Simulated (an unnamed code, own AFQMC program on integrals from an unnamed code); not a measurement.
**GeO (singlet): quantum Monte Carlo beside coupled cluster, cc-pVTZ**

Aim: compute GeO (singlet) with auxiliary-field quantum Monte Carlo on the same integrals as coupled cluster, and set the energies side by side.

Computed with the unnamed code, Gaussian basis, and an in-house AFQMC program on its integrals; all values are calculated. Level: cc-pVTZ, frozen cores.

To be run: PBE (unrestricted); r2SCAN (unrestricted); PBE0 (unrestricted); B3LYP (unrestricted); wB97M-V (unrestricted); B2PLYP (unrestricted); CCSD(T) on RHF; CCSDT(Q) on RHF; Phaseless AFQMC, CISD trial on RHF; Free-projection AFQMC, CISD trial on RHF; UHF.

1 further run of the same task is left out (it didn't finish).

## 1. What is computed

The geometry is a PBE0/def2-TZVP stationary point (not a proven minimum). No spin-orbit coupling is included. The filled d shell of Ge may be among the frozen orbitals whatever the setting's name suggests; the logs give the count.

2 atoms, charge 0, spin multiplicity 1.

Atoms are counted from 1 here; the program's logs count them from 0.

Bond lengths: Ge1–O2 1.623 Å.

## 2. PBE (unrestricted)

in.yaml reads:

```yaml
crystal:
  periodic: [false, false, false]
  atoms:
    - {symbol: Ge, position_ang: [0.000000, 0.000000, 0.000000]}
    - {symbol: O, position_ang: [0.000000, 0.000000, 1.622593]}
basis:
  gaussian: {orbitals: cc-pVTZ}
magnetization: {spin_polarized: true, initial_magnetization: 0}
hamiltonian: {xc: {name: PBE}}
output: {orbitals: {seedname: orbitals}}
```

Launch:

```
> dft run in.yaml --threads 1 --pin off --events-out ev --progress --plain --max-ram 1843MiB
```

The program printed:

```text
Functional definition: PBE
  name "PBE"
  cite "Perdew, Burke & Ernzerhof, Phys. Rev. Lett. 77, 3865 (1996) doi:10.1103/PhysRevLett.77.3865"
  parent pbe
  parameter kappa = 0.804
  parameter beta = 0.06672455060314922
  exchange = pbe_x(kappa = kappa, mu = beta*pi^2/3)
  correlation = pbe_c(beta = beta)
524 factors; their error is unknown
mean field evaluation 1: about -58544.6120 eV, gradient 5.7e1 eV
mean field evaluation 2: about -58366.6059 eV, gradient 1.4e2 eV
mean field evaluation 4: about -58554.3947 eV, gradient 2.2e1 eV
mean field evaluation 8: about -58556.5937 eV, gradient 8.5e-2 eV
mean field evaluation 16: about -58556.5825 eV, gradient 6.8e-5 eV
mean field -58556.58248498 eV, -2151.9147152460 hartree, gradient 6.8e-5 eV, S^2 0.000000; 0 other end points of the search recorded, 0 dependent functions left out
reference -58556.58251103 eV, -2151.9147162033 hartree; 20, 20 occupied and 53, 53 virtual orbitals, 524 factors
Total energy: -58556.58251103 eV, -2151.9147162033 hartree
```

Wall time 1.2 s (1 thread of Arm Neoverse V2, shared host).

From the report: ⟨S²⟩ of the determinant 0.000 (pure singlet: 0.00).

## 3. r2SCAN (unrestricted)

Edit in.yaml of step 2 so:

```diff
@@ -8,3 +8,2 @@
 magnetization: {spin_polarized: true, initial_magnetization: 0}
-hamiltonian: {xc: {name: PBE}}
-output: {orbitals: {seedname: orbitals}}
+hamiltonian: {xc: {name: r2SCAN}}
```

Launched as before.

The program printed:

```text
Functional definition: r2SCAN
  name "r2SCAN"
  cite "Furness, Kaplan, Ning, Perdew & Sun, J. Phys. Chem. Lett. 11, 8208 (2020) doi:10.1021/acs.jpclett.0c02405"
  cite "Furness, Kaplan, Ning, Perdew & Sun, J. Phys. Chem. Lett. 11, 9248 (2020) doi:10.1021/acs.jpclett.0c03077"
  parent r2scan
  parameter k0 = 0.174
  parameter k1 = 0.065
  parameter a1 = 4.9479
  exchange = r2scan_x(k0 = k0, k1 = k1, a1 = a1)
  correlation = r2scan_c
524 factors; their error is unknown
mean field evaluation 1: about -58555.1754 eV, gradient 5.3e1 eV
mean field evaluation 2: about -58399.8039 eV, gradient 1.4e2 eV
mean field evaluation 4: about -58565.1420 eV, gradient 1.1e1 eV
mean field evaluation 8: about -58565.7401 eV, gradient 1.5e-1 eV
mean field evaluation 16: about -58565.7327 eV, gradient 1.1e-4 eV
mean field -58565.73272272 eV, -2152.2509802804 hartree, gradient 6.5e-6 eV, S^2 0.000000; 0 other end points of the search recorded, 0 dependent functions left out
reference -58565.73273289 eV, -2152.2509806542 hartree; 20, 20 occupied and 53, 53 virtual orbitals, 524 factors
Total energy: -58565.73273289 eV, -2152.2509806542 hartree
```

Run time: 3.2 s. Hardware: 1 thread of Arm Neoverse V2, shared host.

From the report: ⟨S²⟩ of the determinant 0.000 (pure singlet: 0.00).

## 4. PBE0 (unrestricted)

Edit in.yaml of step 3 so:

```diff
@@ -8,2 +8,3 @@
 magnetization: {spin_polarized: true, initial_magnetization: 0}
-hamiltonian: {xc: {name: r2SCAN}}
+hamiltonian: {xc: {name: PBE0}}
+output: {orbitals: {seedname: orbitals}}
```

Same command.

The program printed:

```text
Functional definition: PBE0
  name "PBE0"
  cite "Adamo & Barone, J. Chem. Phys. 110, 6158 (1999) doi:10.1063/1.478522"
  cite "Perdew, Burke & Ernzerhof, Phys. Rev. Lett. 77, 3865 (1996) doi:10.1103/PhysRevLett.77.3865"
  parent pbe
  parameter a = 0.25
  parameter kappa = 0.804
  parameter beta = 0.06672455060314922
  exchange = (1 - a)*pbe_x(kappa = kappa, mu = beta*pi^2/3) + a*exact_x
  correlation = pbe_c(beta = beta)
581 factors; their error is unknown
mean field evaluation 1: about -58547.8578 eV, gradient 5.0e1 eV
mean field evaluation 2: about -58424.5439 eV, gradient 1.4e2 eV
mean field evaluation 4: about -58557.3243 eV, gradient 2.8e0 eV
mean field evaluation 8: about -58557.3682 eV, gradient 9.4e-3 eV
mean field evaluation 16: about -58557.5758 eV, gradient 3.4e-5 eV
mean field -58557.57575648 eV, -2151.9512173001 hartree, gradient 3.4e-5 eV, S^2 0.000000; 0 other end points of the search recorded, 0 dependent functions left out
reference -58557.57577624 eV, -2151.9512180264 hartree; 20, 20 occupied and 53, 53 virtual orbitals, 581 factors
Total energy: -58557.57577624 eV, -2151.9512180264 hartree
```

Wall time 1.4 s (1 thread of Arm Neoverse V2, shared host).

From the report: ⟨S²⟩ of the determinant 0.000 (pure singlet: 0.00).

## 5. B3LYP (unrestricted)

Edit in.yaml of step 4 so:

```diff
@@ -8,3 +8,2 @@
 magnetization: {spin_polarized: true, initial_magnetization: 0}
-hamiltonian: {xc: {name: PBE0}}
-output: {orbitals: {seedname: orbitals}}
+hamiltonian: {xc: {name: B3LYP}}
```

The command is unchanged.

The program printed:

```text
Functional definition: B3LYP
  name "B3LYP"
  cite "Stephens, Devlin, Chabalowski & Frisch, J. Phys. Chem. 98, 11623 (1994) doi:10.1021/j100096a001"
  cite "Becke, Phys. Rev. A 38, 3098 (1988) doi:10.1103/PhysRevA.38.3098"
  cite "Lee, Yang & Parr, Phys. Rev. B 37, 785 (1988) doi:10.1103/PhysRevB.37.785"
  cite "Vosko, Wilk & Nusair, Can. J. Phys. 58, 1200 (1980) doi:10.1139/p80-159"
  parameter a0 = 0.2
  parameter ax = 0.72
  parameter ac = 0.81
  exchange = (1 - a0 - ax)*slater_x + ax*b88_x + a0*exact_x
  correlation = (1 - ac)*vwn_rpa_c + ac*lyp_c
581 factors; their error is unknown
mean field evaluation 1: about -58557.5272 eV, gradient 5.3e1 eV
mean field evaluation 2: about -58415.2386 eV, gradient 1.4e2 eV
mean field evaluation 4: about -58568.0268 eV, gradient 5.0e0 eV
mean field evaluation 8: about -58568.1607 eV, gradient 1.9e-2 eV
mean field evaluation 16: about -58568.3248 eV, gradient 5.7e-5 eV
mean field -58568.32477483 eV, -2152.3462364385 hartree, gradient 5.7e-5 eV, S^2 0.000000; 0 other end points of the search recorded, 0 dependent functions left out
reference -58568.32493864 eV, -2152.3462424584 hartree; 20, 20 occupied and 53, 53 virtual orbitals, 581 factors
Total energy: -58568.32493864 eV, -2152.3462424584 hartree
```

Run time: 1.4 s. Hardware: 1 thread of Arm Neoverse V2, shared host.

From the report: ⟨S²⟩ of the determinant 0.000 (pure singlet: 0.00).

## 6. wB97M-V (unrestricted)

Edit in.yaml of step 5 so:

```diff
@@ -8,2 +8,3 @@
 magnetization: {spin_polarized: true, initial_magnetization: 0}
-hamiltonian: {xc: {name: B3LYP}}
+hamiltonian: {xc: {name: wB97M-V}}
+output: {orbitals: {seedname: orbitals}}
```

Launched as before.

The program printed:

```text
Functional definition: wB97M-V
  name "wB97M-V"
  cite "Mardirossian & Head-Gordon, J. Chem. Phys. 144, 214110 (2016) doi:10.1063/1.4952647"
  cite "Becke, J. Chem. Phys. 107, 8554 (1997) doi:10.1063/1.475007"
  cite "Vydrov & Van Voorhis, J. Chem. Phys. 133, 244103 (2010) doi:10.1063/1.3521275"
  # Of w^i u^j: cxij and so on, Table III.
  parameter omega = 0.3/bohr
  parameter cx = 0.15
  parameter cx01 = 1.007
  parameter cx10 = 0.259
  parameter css00 = 0.443
  parameter css04 = -1.437
  parameter css10 = -4.535
  parameter css20 = -3.390
  parameter css43 = 4.278
  parameter cos00 = 1.000
  parameter cos10 = 1.358
  parameter cos20 = 2.924
  parameter cos21 = -8.812
  parameter cos60 = -1.390
  parameter cos61 = 9.142
  parameter b = 6.0
  parameter c = 0.01
  gx(w, u) = 1 - cx + cx01*u + cx10*w
  gss(w, u) = css00 + css04*u^4 + css10*w + css20*w^2 + css43*w^4*u^3
  gos(w, u) = cos00 + cos10*w + (cos20 + cos21*u)*w^2 + (cos60 + cos61*u)*w^6
  exchange = spin_sum(e_x_unif_sr(omega)*gx(b97_w, b97_u_x)) + cx*exact_x_sr(omega) + exact_x_lr(omega)
  correlation = spin_sum(e_c_pw_mod_same_spin*gss(b97_w, b97_u_same))
      + integral(e_c_pw_mod_opposite_spin*gos(b97_w_opposite, b97_u_opposite)) + vv10(b, c)
574 factors; their error is unknown
98 factors; integrals over basis functions are off by at most 1.2e-4 eV
mean field evaluation 1: about -58554.8293 eV, gradient 4.7e1 eV
mean field evaluation 2: about -58505.8488 eV, gradient 1.1e2 eV
mean field evaluation 4: about -58563.3451 eV, gradient 1.2e0 eV
mean field evaluation 8: about -58563.4748 eV, gradient 5.5e-2 eV
mean field -58563.47476811 eV, -2152.1680019791 hartree, gradient 8.0e-5 eV, S^2 0.000000; 0 other end points of the search recorded, 0 dependent functions left out
reference -58563.47479929 eV, -2152.1680031249 hartree; 20, 20 occupied and 53, 53 virtual orbitals, 574 factors
Total energy: -58563.47479929 eV, -2152.1680031249 hartree
```

Run time: 5 s. Hardware: 1 thread of Arm Neoverse V2, shared host.

From the report: ⟨S²⟩ of the determinant 0.000 (pure singlet: 0.00).

## 7. B2PLYP (unrestricted)

Edit in.yaml of step 6 so:

```diff
@@ -8,3 +8,3 @@
 magnetization: {spin_polarized: true, initial_magnetization: 0}
-hamiltonian: {xc: {name: wB97M-V}}
-output: {orbitals: {seedname: orbitals}}
+hamiltonian: {xc: {name: B2PLYP}}
+correlation: {electrons: outside_noble_gas}
```

Launched as before.

The program printed:

```text
Functional definition: B2PLYP
  name "B2PLYP"
  cite "Grimme, J. Chem. Phys. 124, 034108 (2006) doi:10.1063/1.2148954"
  cite "Becke, Phys. Rev. A 38, 3098 (1988) doi:10.1103/PhysRevA.38.3098"
  cite "Lee, Yang & Parr, Phys. Rev. B 37, 785 (1988) doi:10.1103/PhysRevB.37.785"
  parameter a = 0.53
  parameter c = 0.27
  exchange = (1 - a)*b88_x + a*exact_x
  correlation = (1 - c)*lyp_c + c*(mp2_os + mp2_ss)
466 factors; integrals over basis functions are off by at most 1.4e-3 eV
mean field evaluation 1: about -58543.6130 eV, gradient 4.5e1 eV
mean field evaluation 2: about -58543.6505 eV, gradient 4.5e1 eV
mean field evaluation 4: about -58551.2863 eV, gradient 6.9e0 eV
mean field evaluation 8: about -58551.6086 eV, gradient 2.0e-1 eV
mean field evaluation 16: about -58551.6088 eV, gradient 3.9e-6 eV
mean field evaluation 32: about -58538.3556 eV, gradient 1.5e1 eV
mean field -58551.60879688 eV, -2151.7319355795 hartree, gradient 3.9e-6 eV, S^2 0.000000; 2 other end points of the search recorded, 0 dependent functions left out
15 core orbitals not correlated: weight in the atoms' cores, before any rotation towards them, 0.981 or more for the frozen orbitals, at most 0.017 for the correlated occupied ones
reference -58551.60890085 eV, -2151.7319394003 hartree; 5, 5 occupied and 53, 53 virtual orbitals, 466 factors
second order -12.03202825 eV of doubles, -0.00000000 eV of singles
Total energy: -58554.85754848 eV, -2151.8513249986 hartree
```

It took 3.5 s on 1 thread of Arm Neoverse V2, shared host.

From the report: ⟨S²⟩ of the determinant 0.000 (pure singlet: 0.00).

(Part 1 of 2 ends here.)
